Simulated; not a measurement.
**ZrNbN2 under changes of volume**

One of the cells (11.635 Å³/atom); the others are scaled copies at fixed shape and fractional positions:

```xyz
4
Lattice="1.6116 0.9305 5.1727 -1.6116 0.9305 5.1727 0.0000 -1.8609 5.1727" Properties=species:S:1:pos:R:3 pbc="T T T"
Nb    0.0000    0.0000    0.0000
Zr    0.0000    0.0000    7.7591
N     0.0000    0.0000    3.8917
N     0.0000    0.0000   11.6264
```

The cell comes from a database or a generator and needn't be the stable form of this composition.

* Program: an electronic-structure code
* Functional: r2SCAN
* Potentials or basis: all-electron LAPW, scalar-relativistic
* Basis error allowed: 0.002 eV/atom
* k mesh: 10 × 10 × 10
* Occupations: fermi-dirac, width 0.05 eV
* Spin: no spin polarisation

```tsv
volume (Å³/atom)	energy over the lowest point (meV/atom)	pressure (GPa)	largest force (eV/Å)
10.937	14.84	11.9	0.027
11.170	?	?	?
11.402	0.00	-1.1	0.025
11.635	5.77	-6.7	0.050
11.868	19.16	-11.6	0.073
12.100	39.34	-16.1	0.094
12.333	65.63	-20.0	0.115
```

What does the run at 11.170 Å³/atom give?

Energy over the lowest point 2.70 meV/atom; pressure 5.0 GPa; largest force 0.000 eV/Å.

Worked out: A Birch-Murnaghan fit of order 3 (a polynomial in V^(-2/3)) to the other rows has its minimum at 11.36 Å³/atom with B0 = V·E''(V) = 291 GPa and B' = 4.4 at fixed shape and positions, which overstates the stiffness. It gives 2.67 meV/atom at 11.170 Å³/atom, against the run's 2.70, and -dE/dV = 5.0 GPa, against 5.0.

Energies are extrapolated to zero smearing.

Cost: 7 timed runs behind this (r2SCAN single point; inputs of 4 atoms) took 47 to 63 s of wall time each (median 51 s), on 2 threads of AMD EPYC 7R43 (Zen 3). Launch command: `dft run input.yaml --threads 2 --pin off --max-ram 8192MiB --backend cpu --events-out ev --progress --plain --runs-dir out`. The hosts were shared, and the program was a development build.
